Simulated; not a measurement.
# GaP: rattled cells, part 2 of 2

Aim: for GaP, compute energies and forces of randomly disturbed cells.

DFT PBE, scalar-relativistic, plane waves, PAW. Earlier steps stand in the parts before.

## Step 8: Variant: dispersion d4

Input file input.yaml:

```yaml
crystal:
  lattice:
    - [5.6080102153, -0.1078548293, -0.20801672]
    - [0.1078548293, -5.3355483602, 0.0155561964]
    - [0.20801672, 0.0155561964, -5.5740615344]
  atoms:
    - { symbol: Ga, position: [-0.0113371368, 0.0320439847, -0.0567704289] }
    - { symbol: Ga, position: [0.570821204, 0.5230478515, 0.0655858355] }
    - { symbol: Ga, position: [0.5449487166, -0.0557489501, 0.4798110898] }
    - { symbol: Ga, position: [0.0242326536, 0.4605996932, 0.4420758019] }
    - { symbol: P, position: [0.7213797598, 0.7267273217, 0.7445156089] }
    - { symbol: P, position: [0.2585065994, 0.2723857259, 0.7172556003] }
    - { symbol: P, position: [0.1893840331, 0.7935590993, 0.3423933503] }
    - { symbol: P, position: [0.7020641703, 0.2473852738, 0.2651331422] }
basis:
  ecutwfc: 420
kpoints:
  mp_grid: { grid: [6, 6, 6] }
hamiltonian:
  xc: pbe
  dispersion: d4
scf:
  occupations: { method: gaussian, width: 0.05 }
output:
  forces: true
  eigenvalues: true
  stress: true
```

On the command line:

```console
> dft run input.yaml --threads 2 --pin off --max-ram 5120MiB --backend cpu --events-out ev --progress --plain --runs-dir out
```

The program printed:

```text
Warning: RAYON_NUM_THREADS=2 ignored (pool sized by the plan → 2); use --threads N
Engine: dft, x86_64-unknown-linux-gnu
Pseudopotentials: kind: paw
Pseudopotential: Ga, paw, valence charge 13, recommended cutoff 420 eV (normal), Ga.paw
Pseudopotential: P, paw, valence charge 5, recommended cutoff 420 eV (normal), P.paw
Functional definition: PBE
  parameter kappa = 0.804
  parameter beta = 0.06672455060314922
  exchange = pbe_x(kappa = kappa, mu = beta*pi^2/3)
  correlation = pbe_c(beta = beta)
Crystal: 8 atoms, lattice volume = 166.488 Å³
Basis set: ecut = 420 eV, 3259 PW (Γ), exchange–correlation on 80×72×80 points (8 copies of the dense FFT grid, shifted against one another)
Bands: 44, of which v1, the nominal top of the filled ones, is band 36 counted from 1 (35 counted from 0)
Symmetry: 1 space group operations
Space group: P1 (ITA 1), of the structure as read, at distance tolerance 5.5e-5 Å
k-points: 112 of 216 (time reversal used)
Non-local potential: Ga, projectors of the file, l = 0: 2, l = 1: 2, l = 2: 3, l = 3: 1
Non-local potential: P, projectors of the file, l = 0: 2, l = 1: 2, l = 2: 2
PAW form: soft (Blöchl's): semilocal exchange-correlation on the pseudo side does not see the compensation charge
PAW one-centre angular grid: Ga, 590 points (default); XC on 64 Gauss nodes
PAW one-centre angular grid: P, 110 points (default); XC on 64 Gauss nodes
Initial density: superposition of atomic densities (neutral atoms: chi_scale 0, normalization atom), corrected by the library's trained network
Initial wavefunctions: pseudopotential atomic-orbital guess
Functional: x = pbe(κ = 0.804, μ = 0.2195149727645171), c = pbe(β = 0.06672455060314922)
SCF iter   1: F=—  HF=-18156.547620 eV  |F-HF|=—  |Δ(HF+E_count)|=         —  Δρ=2.25e-3  dr2=1.17e-2  ethr=1.77e-3  ⟨swp⟩=9.4  Hψ=22729  notcnv=0  defer=7
preconditioner: auto → Kerker (q_TF=auto, 2.373 Å⁻¹)  [metal: Δε(μ)=0.007 eV  Ē_g=13.505 eV  σ=0.050 eV  W_gap=0.07  n_scr=32 (ndim 8)  ℏωp=24.4 eV  f_vac=0.009  D(μ)=1.53/eV (n_scr^D=6)]
SCF iter   2: F=—  HF=-18156.547633 eV  |F-HF|=—  |Δ(HF+E_count)|=   1.30e-5  Δρ=1.32e-3  dr2=3.62e-3  ethr=1.62e-5  ⟨swp⟩=2.9  Hψ=10587  notcnv=0  defer=190
SCF iter   3: F=—  HF=-18156.547458 eV  |F-HF|=—  |Δ(HF+E_count)|=   1.74e-4  Δρ=3.76e-4  dr2=4.55e-4  ethr=5.03e-6  ⟨swp⟩=2.4  Hψ=7529  notcnv=0  defer=190
SCF iter   4: F=—  HF=-18156.547430 eV  |F-HF|=—  |Δ(HF+E_count)|=   2.86e-5  Δρ=2.19e-4  dr2=9.35e-5  ethr=6.32e-7  ⟨swp⟩=2.0  Hψ=8803  notcnv=0  defer=190
SCF iter   5: F=—  HF=-18156.547421 eV  |F-HF|=—  |Δ(HF+E_count)|=   9.22e-6  Δρ=1.07e-4  dr2=3.56e-5  ethr=1.30e-7  ⟨swp⟩=2.4  Hψ=8405  notcnv=0  defer=190
SCF iter   6: F=—  HF=-18156.547425 eV  |F-HF|=—  |Δ(HF+E_count)|=   4.25e-6  Δρ=3.56e-5  dr2=4.78e-6  ethr=4.95e-8  ⟨swp⟩=2.0  Hψ=8378  notcnv=0  defer=190
SCF iter   7: F=—  HF=-18156.547427 eV  |F-HF|=—  |Δ(HF+E_count)|=   1.70e-6  Δρ=1.58e-5  dr2=1.13e-6  ethr=6.64e-9  ⟨swp⟩=2.2  Hψ=6797  notcnv=0  defer=190
SCF iter   8: F=—  HF=-18156.547427 eV  |F-HF|=—  |Δ(HF+E_count)|=   1.85e-7  Δρ=6.62e-6  dr2=1.59e-7  ethr=1.57e-9  ⟨swp⟩=2.0  Hψ=7020  notcnv=0  defer=190
SCF iter   9: F=-18156.547427 eV  HF=-18156.547427 eV  |F-HF|=4.72e-8  |Δ(HF+E_count)|=   2.47e-8  Δρ=4.17e-6  dr2=5.35e-8  ethr=1.39e-10  ⟨swp⟩=11.4  Hψ=23268  notcnv=0
SCF 1 converged in 9 iterations: F = -18156.547427 eV  dr2 = 5.35e-8
SCF converged after 9 iterations
Free energy (F): -18156.547427 eV
Harris-Foulkes:  -18156.547427 eV  (|F-HF|=4.72e-8)
Internal energy: -18156.545443 eV  (E = F + TS)
E sigma→0 (E₀):  -18156.546435 eV
Entropy (-TS):   -0.001983 eV (-0.248 meV/atom)
Fermi energy:    7.089031 eV
--- Per-component energies (eV) ---
  E_band       = -267.266712
  E_kinetic    = 744.184770
  E_local      = -8993.777304  (includes V_loc(G=0)·N_el)
  E_nonlocal   = 1833.690519
  E_hartree    = 4145.741551
  E_xc         = -522.464759
  E_vxc        = -474.856097  (∫ρ·V_xc dr)
  E_paw        = -10228.941611  (= ΣΔE_a)
  E_vpaw       = -1667.995607  (= ΣTr[D̂ρ^β])
  E_aug_tail   = -0.000447  (compensation charges beyond the density's cutoff)
  E_ewald      = -5131.769531
  E_disp       = -3.208631  (pairwise vdW)
  E_smearing   = -0.001983  (= −TS)
  E_closure    = 0.000000  (closes the sum)
  Σ components = -18156.547427   (vs F -18156.547427, Δ=0.00e0)
--- Forces (eV/Å), atoms counted from 1 ---
  atom   1  Ga    -0.12905285     0.71134829    -0.65091583
  atom   2  Ga    -4.17179267    -3.52355699     2.57712952
  atom   3  Ga    -2.85382203    -0.50525296    -0.55650767
  atom   4  Ga    -1.63962083     2.12190036    -1.51167375
  atom   5  P      2.78096051     0.45360133    -1.07666173
  atom   6  P      0.71670076     0.58143548    -0.89392231
  atom   7  P      1.33037590    -2.42986014     3.21377727
  atom   8  P      3.96621178     2.59036497    -1.10116119
  max |Σ_I F_I| component: 6.43e-5 eV/Å
--- Stress (GPa, compression-positive) ---
       -1.214292       0.717330      -0.766151
        0.717330       9.538843      -9.941631
       -0.766151      -9.941631       1.144796
  P = ⅓ Tr σ = 3.1564 GPa (31.564 kbar)
--- Band table (eV; the first three rows and the last of 112) ---
  k-point 0: bands = ["-8.7457", "-8.4766", "-8.3861", "-8.3446", "-8.3311", "-8.3105", "-8.2960", "-8.2227", "-8.1486", "-8.1349", "-8.0661", "-7.9300", "-7.8986", "-7.8680", "-7.8372", "-7.7535", "-7.7327", "-7.7154", "-7.6926", "-7.6790", "-5.7251", "-3.4257", "-2.9507", "-2.2302", "-0.5189", "0.3231", "0.7105", "3.3617", "3.6932", "4.0003", "4.5500", "4.7244", "4.8431", "6.0786", "6.4846", "6.4862", "6.9180", "7.5931", "8.0874", "8.3083", "8.6943", "9.1586", "9.6173", "10.8073"]
  k-point 1: bands = ["-8.7430", "-8.4749", "-8.3857", "-8.3446", "-8.3326", "-8.3118", "-8.2968", "-8.2230", "-8.1485", "-8.1349", "-8.0659", "-7.9296", "-7.8984", "-7.8678", "-7.8371", "-7.7535", "-7.7341", "-7.7167", "-7.6928", "-7.6790", "-5.6374", "-3.6297", "-2.9337", "-2.3123", "-0.3588", "0.4420", "0.9287", "3.0647", "3.6010", "3.9534", "4.2916", "4.5287", "4.7791", "5.7093", "6.3653", "6.8390", "7.0160", "7.9144", "8.2384", "8.7644", "8.8701", "9.5807", "10.0597", "10.7097"]
  k-point 2: bands = ["-8.7375", "-8.4711", "-8.3851", "-8.3455", "-8.3362", "-8.3124", "-8.2990", "-8.2236", "-8.1483", "-8.1348", "-8.0656", "-7.9289", "-7.8977", "-7.8674", "-7.8371", "-7.7535", "-7.7370", "-7.7193", "-7.6932", "-7.6790", "-5.3995", "-4.0974", "-2.8987", "-2.3776", "-0.1536", "0.6513", "1.5532", "2.5381", "3.3261", "3.7469", "3.9709", "4.1895", "4.7353", "5.3047", "6.0365", "6.5358", "7.7847", "8.4769", "8.9587", "9.3891", "9.6893", "10.4561", "10.7184", "11.0150"]
  k-point 111: bands = ["-8.7391", "-8.4763", "-8.3825", "-8.3466", "-8.3293", "-8.3137", "-8.3023", "-8.2172", "-8.1493", "-8.1334", "-8.0725", "-7.9306", "-7.9013", "-7.8668", "-7.8367", "-7.7535", "-7.7385", "-7.7234", "-7.6924", "-7.6765", "-4.5113", "-3.8618", "-3.4285", "-3.0588", "-1.1013", "0.2337", "0.4657", "1.6914", "4.0540", "4.7314", "5.0584", "5.7486", "6.0597", "6.4442", "6.6076", "7.0332", "7.7769", "8.0291", "8.3420", "8.4334", "9.7351", "10.4060", "10.6187", "11.3136"]
```

It took 48 s on 2 threads of Intel Xeon Platinum 8488C (Sapphire Rapids), shared host; peak memory 0.83 GiB.

| run | ending | energy change | pressure (GPa) | gap (eV) | force (eV/Å) | cycles | time |
| --- | --- | --- | --- | --- | --- | --- | --- |
| step 7 | converged | 0 | 6.2 | 0.00 | 6.04 | 9 | 51 s |
| variant | converged | -401.1 meV/atom (offset of the dispersion model) | 3.2 | 0.00 | 6.04 | 9 | 48 s |

Changing the dispersion term moves the energy by -401.1 meV/atom, and the pressure goes from 6.2 to 3.2 GPa. The dispersion term adds attraction between atoms and pulls the pressure down.

## Step 9: At rms move = 0.582 Å

Input file input.yaml:

```yaml
crystal:
  lattice:
    - [5.5050736248, 0.0, 0.0]
    - [0.0, -5.5050736248, 0.0]
    - [0.0, 0.0, -5.5050736248]
  atoms:
    - { symbol: Ga, position: [0.0169122084, -0.0308132496, 0.0424371608] }
    - { symbol: Ga, position: [0.5940049641, 0.4829222197, -0.1382321806] }
    - { symbol: Ga, position: [0.547211191, 0.0210401929, 0.4171561792] }
    - { symbol: Ga, position: [-0.0061936689, 0.633057349, 0.5570860382] }
    - { symbol: P, position: [0.7546581047, 0.6998433657, 0.8091967926] }
    - { symbol: P, position: [0.2245145612, 0.2678402059, 0.7377940288] }
    - { symbol: P, position: [0.1849817305, 0.6776634403, 0.2443605794] }
    - { symbol: P, position: [0.683910909, 0.248446476, 0.3302014016] }
basis:
  ecutwfc: 420
kpoints:
  mp_grid: { grid: [6, 6, 6] }
hamiltonian:
  xc: pbe
scf:
  occupations: { method: gaussian, width: 0.05 }
output:
  forces: true
  stress: true
  eigenvalues: true
```

On the command line:

```console
> dft run input.yaml --threads 2 --pin off --max-ram 5120MiB --backend cpu --events-out ev --progress --plain --runs-dir out
```

The program printed, shortened:

```text
Warning: RAYON_NUM_THREADS=2 ignored (pool sized by the plan → 2); use --threads N
[...]
[... 4 set-up lines as earlier in the session ...]
[...]
Crystal: 8 atoms, lattice volume = 166.836 Å³
Basis set: ecut = 420 eV, 3239 PW (Γ), exchange–correlation on 80×80×80 points (8 copies of the dense FFT grid, shifted against one another)
Bands: 44, of which v1, the nominal top of the filled ones, is band 36 counted from 1 (35 counted from 0)
[... 2 set-up lines as earlier in the session ...]
k-points: 112 of 216 (time reversal used)
[...]
SCF converged after 10 iterations
Free energy (F): -18133.551761 eV
[...]
E sigma→0 (E₀):  -18133.550966 eV
Entropy (-TS):   -0.001590 eV (-0.199 meV/atom)
Fermi energy:    6.963888 eV
[...]
--- Forces (eV/Å), atoms counted from 1 ---
  atom   1  Ga    -0.64559359    -3.02025325     0.54361590
  atom   2  Ga   -25.71502706    33.34342485    -8.24218585
  atom   3  Ga   -19.99015165    30.24472571   -11.87268825
  atom   4  Ga     3.17431901     2.85172631     1.68488015
  atom   5  P     19.07308722   -34.31254962     3.62084592
  atom   6  P      0.86006306     0.55647502    -0.33340629
  atom   7  P      4.04147379     0.12463116     1.90263389
  atom   8  P     19.20187341   -29.78819262    12.69631085
[...]
--- Stress (GPa, compression-positive) ---
       39.975743     -44.777444      22.864318
      -44.777444      72.439405     -22.435761
       22.864317     -22.435760      19.666045
  P = ⅓ Tr σ = 44.0271 GPa (440.271 kbar)
--- Band table (eV; the first three rows and the last of 112) ---
[...]
```

Run time: 51 s. Hardware: 2 threads of Intel Xeon Platinum 8488C (Sapphire Rapids), shared host; peak memory 0.83 GiB.

## Step 10: Changing settings: xc rpbe, scf.algorithm direct_min, ecutwfc left out

Edit input.yaml of step 9 so:

```diff
@@ -14,4 +14,2 @@
     - { symbol: P, position: [0.683910909, 0.248446476, 0.3302014016] }
-basis:
-  ecutwfc: 420
 kpoints:
@@ -19,8 +17,9 @@
 hamiltonian:
-  xc: pbe
+  xc: rpbe
 scf:
   occupations: { method: gaussian, width: 0.05 }
+  algorithm: direct_min
 output:
   forces: true
+  eigenvalues: true
   stress: true
-  eigenvalues: true
```

On the command line:

```console
> dft run input.yaml --threads 2 --pin off --max-ram 5120MiB --backend cpu --events-out ev --progress --plain --runs-dir out
```

The program printed, shortened:

```text
Warning: RAYON_NUM_THREADS=2 ignored (pool sized by the plan → 2); use --threads N
[...]
[... 3 set-up lines as earlier in the session ...]
Functional definition: RPBE
[...]
Crystal: 8 atoms, lattice volume = 166.836 Å³
Basis set: ecut = 420 eV, 3239 PW (Γ), exchange–correlation on 80×80×80 points (8 copies of the dense FFT grid, shifted against one another)
Bands: 44, of which v1, the nominal top of the filled ones, is band 36 counted from 1 (35 counted from 0)
[... 2 set-up lines as earlier in the session ...]
k-points: 112 of 216 (time reversal used)
[...]
Free energy (F): -18168.544707 eV
[...]
E sigma→0 (E₀):  -18168.544152 eV
Entropy (-TS):   -0.001109 eV (-0.139 meV/atom)
Fermi energy:    7.088485 eV
[...]
--- Forces (eV/Å), atoms counted from 1 ---
  atom   1  Ga    -0.64485023    -3.12459782     0.55083420
  atom   2  Ga   -25.94477496    33.65358056    -8.33613147
  atom   3  Ga   -20.21733892    30.54586933   -11.99694308
  atom   4  Ga     3.23112664     2.89844101     1.70864612
  atom   5  P     19.15502037   -34.65321072     3.60799774
  atom   6  P      0.84982191     0.61613268    -0.34019911
  atom   7  P      4.16116213     0.14050279     1.96056797
  atom   8  P     19.40984609   -30.07675509    12.84524345
[...]
--- Stress (GPa, compression-positive) ---
       42.074384     -45.210996      23.194013
      -45.210996      74.747267     -22.650035
       23.194013     -22.650034      21.654306
  P = ⅓ Tr σ = 46.1587 GPa (461.587 kbar)
--- Band table (eV; the first three rows and the last of 112) ---
[...]
```

Wall time 2.2 min (2 threads of Intel Xeon Platinum 8488C (Sapphire Rapids), shared host); peak memory 1.7 GiB.

| run | ending | energy change | pressure (GPa) | gap (eV) | force (eV/Å) | cycles | time |
| --- | --- | --- | --- | --- | --- | --- | --- |
| step 9 | converged | - | 44.0 | 0.00 | 42.91 | 10 | 51 s |
| variant | converged | not comparable | 46.2 | 0.00 | 43.30 | 8 | 2.2 min |

Total energies don't compare across a change of functional; the pressure goes from 44.0 to 46.2 GPa and the largest force goes from 42.91 to 43.30 eV/Å. At this fixed cell a higher pressure means that this functional prefers a larger volume than the reference. Cost: 8 SCF cycles against 10, 2.2 min against 51 s.

## Step 11: At rms move = 0.161 Å

Input file input.yaml:

```yaml
crystal:
  lattice:
    - [5.4569191647, -0.0986457067, -0.0041490729]
    - [0.0986457067, -5.5602818584, 0.0152685441]
    - [0.0041490729, 0.0152685441, -5.4472181986]
  atoms:
    - { symbol: Ga, position: [-0.0062453522, 0.0043020947, 0.0311023269] }
    - { symbol: Ga, position: [0.4922264684, 0.5042552379, -0.010683704] }
    - { symbol: Ga, position: [0.4999980735, -0.0201796793, 0.5194240932] }
    - { symbol: Ga, position: [-0.0063552277, 0.5044451911, 0.53256027] }
    - { symbol: P, position: [0.7493509496, 0.7491785383, 0.7338806999] }
    - { symbol: P, position: [0.271797323, 0.2461959215, 0.7507005415] }
    - { symbol: P, position: [0.2740588831, 0.7592345842, 0.2159967592] }
    - { symbol: P, position: [0.7251688823, 0.2525681117, 0.2270190135] }
basis:
  ecutwfc: 420
kpoints:
  mp_grid: { grid: [6, 6, 6] }
hamiltonian:
  xc: pbe
scf:
  occupations: { method: gaussian, width: 0.05 }
output:
  forces: true
  stress: true
  eigenvalues: true
```

On the command line:

```console
> dft run input.yaml --threads 2 --pin off --max-ram 5120MiB --backend cpu --events-out ev --progress --plain --runs-dir out
```

The program printed, shortened:

```text
Warning: RAYON_NUM_THREADS=2 ignored (pool sized by the plan → 2); use --threads N
[...]
[... 4 set-up lines as earlier in the session ...]
[...]
Crystal: 8 atoms, lattice volume = 165.225 Å³
Basis set: ecut = 420 eV, 3211 PW (Γ), exchange–correlation on 80×80×80 points (8 copies of the dense FFT grid, shifted against one another)
Bands: 44, of which v1, the nominal top of the filled ones, is band 36 counted from 1 (35 counted from 0)
[... 2 set-up lines as earlier in the session ...]
k-points: 112 of 216 (time reversal used)
[...]
SCF iter   7: F=-18156.649802 eV  HF=-18156.649802 eV  |F-HF|=4.38e-9  |Δ(HF+E_count)|=   5.23e-7  Δρ=3.48e-6  dr2=1.89e-8  ethr=1.39e-10  ⟨swp⟩=10.5  Hψ=22864  notcnv=0
[...]
SCF converged after 7 iterations
Free energy (F): -18156.649802 eV
[...]
E sigma→0 (E₀):  -18156.649802 eV
Fermi energy:    7.611665 eV
[...]
--- Forces (eV/Å), atoms counted from 1 ---
  atom   1  Ga     0.21446779    -0.13328880     1.75071134
  atom   2  Ga     0.89270103     0.31077905     1.10148071
  atom   3  Ga    -0.45477134    -1.09738041     2.38722120
  atom   4  Ga     1.35213494     1.47547106     2.62666073
  atom   5  P      0.37566576    -0.41598560    -2.57107434
  atom   6  P     -1.76421912     0.00763525    -0.27018753
  atom   7  P     -1.32489688    -0.00689761    -2.66637293
  atom   8  P      0.70891827    -0.14032767    -2.35846144
[...]
--- Stress (GPa, compression-positive) ---
        4.909348       7.904894       0.477972
        7.904893       4.082965       1.891865
        0.477972       1.891865       3.439063
  P = ⅓ Tr σ = 4.1438 GPa (41.438 kbar)
--- Band table (eV; the first three rows and the last of 112) ---
[...]
```

Wall time 39 s (2 threads of Intel Xeon Platinum 8488C (Sapphire Rapids), shared host); peak memory 0.82 GiB.

## Step 12: A further run, with the input changed

Edit input.yaml of step 11 so:

```diff
@@ -22,5 +22,7 @@
   occupations: { method: gaussian, width: 0.05 }
+  convergence: { dr2_threshold: -1.0e-06 }
+  max_iter: 100
 output:
   forces: true
+  eigenvalues: true
   stress: true
-  eigenvalues: true
```

On the command line:

```console
> dft run input.yaml --threads 2 --pin off --max-ram 5120MiB --backend cpu --events-out ev --progress --plain --runs-dir out
```

The program printed:

```text
Error: invalid value for `scf.convergence.dr2_threshold`: must be finite and > 0; got -0.000001 eV
```

Run time: 0.03 s. Hardware: 2 threads of Intel Xeon Platinum 8488C (Sapphire Rapids), shared host; peak memory 0.039 GiB.

## Step 13: Diagnosis

The run ended at the input check. The line that matters: «invalid value for `scf.convergence.dr2_threshold`: must be finite and > 0; got -0.000001 eV»

In the input, scf.convergence.dr2_threshold is -1.0e-06. The number typed is not permitted for that setting.

Remedy: delete scf.convergence.dr2_threshold (the default then holds).

## Step 14: All points together

Collected from the runs (energy zero: the undisturbed cell):

| rms move (Å) | ΔE (meV/atom) | largest force (eV/Å) | shortest distance (Å) | pressure (GPa) | gap on the mesh (eV) |
| --- | --- | --- | --- | --- | --- |
| 0.000 | 0.0 | 0.00 | 2.38 | 0.0 | 1.58 |
| 0.127 | 67.7 | 2.16 | 2.27 | 0.8 | 1.29 |
| 0.161 | 198.6 | 3.30 | 2.16 | 4.1 | 0.81 |
| 0.413 | 612.5 | 6.04 | 2.00 | 6.2 | 0.00 |
| 0.430 | 1921.4 | 42.39 | 1.52 | 26.1 | 0.09 |
| 0.582 | 3085.9 | 42.91 | 1.51 | 44.0 | 0.00 |

Where the gap reads zero, the mesh chosen for the insulator is on the coarse side.

## Step 15: Summary of results

What follows sums up all 2 parts.

| quantity | value |
| --- | --- |
| costliest cell | 3085.9 meV/atom at an rms move of 0.582 Å |
| step 6, run with symmetry.detect false, dispersion d3bj (against step 5) | -305.3 meV/atom; the pressure goes from 26.1 to 23.5 GPa |
| step 8, run with dispersion d4 (against step 7) | -401.1 meV/atom; the pressure goes from 6.2 to 3.2 GPa |
| step 10, run with xc rpbe, scf.algorithm direct_min, ecutwfc left out (against step 9) | converged; the pressure goes from 44.0 to 46.2 GPa; the largest force goes from 42.91 to 43.30 eV/Å |
| step 12, run with dr2_threshold -1.0e-06 (against step 11) | refused |

In words: The cost runs from 67.7 to 3085.9 meV/atom. Energy over the square of the rms move lies between 3.6 and 10.4 eV/Å² per atom; a harmonic solid under isotropic random moves would keep it roughly constant, while strain and close contacts change it. The gap on the mesh, 1.58 eV at the start, reads zero at rms move = 0.413. Where forces pass 15 eV/Å atoms stand far too close, the PAW spheres overlap strongly and those numbers are rough.
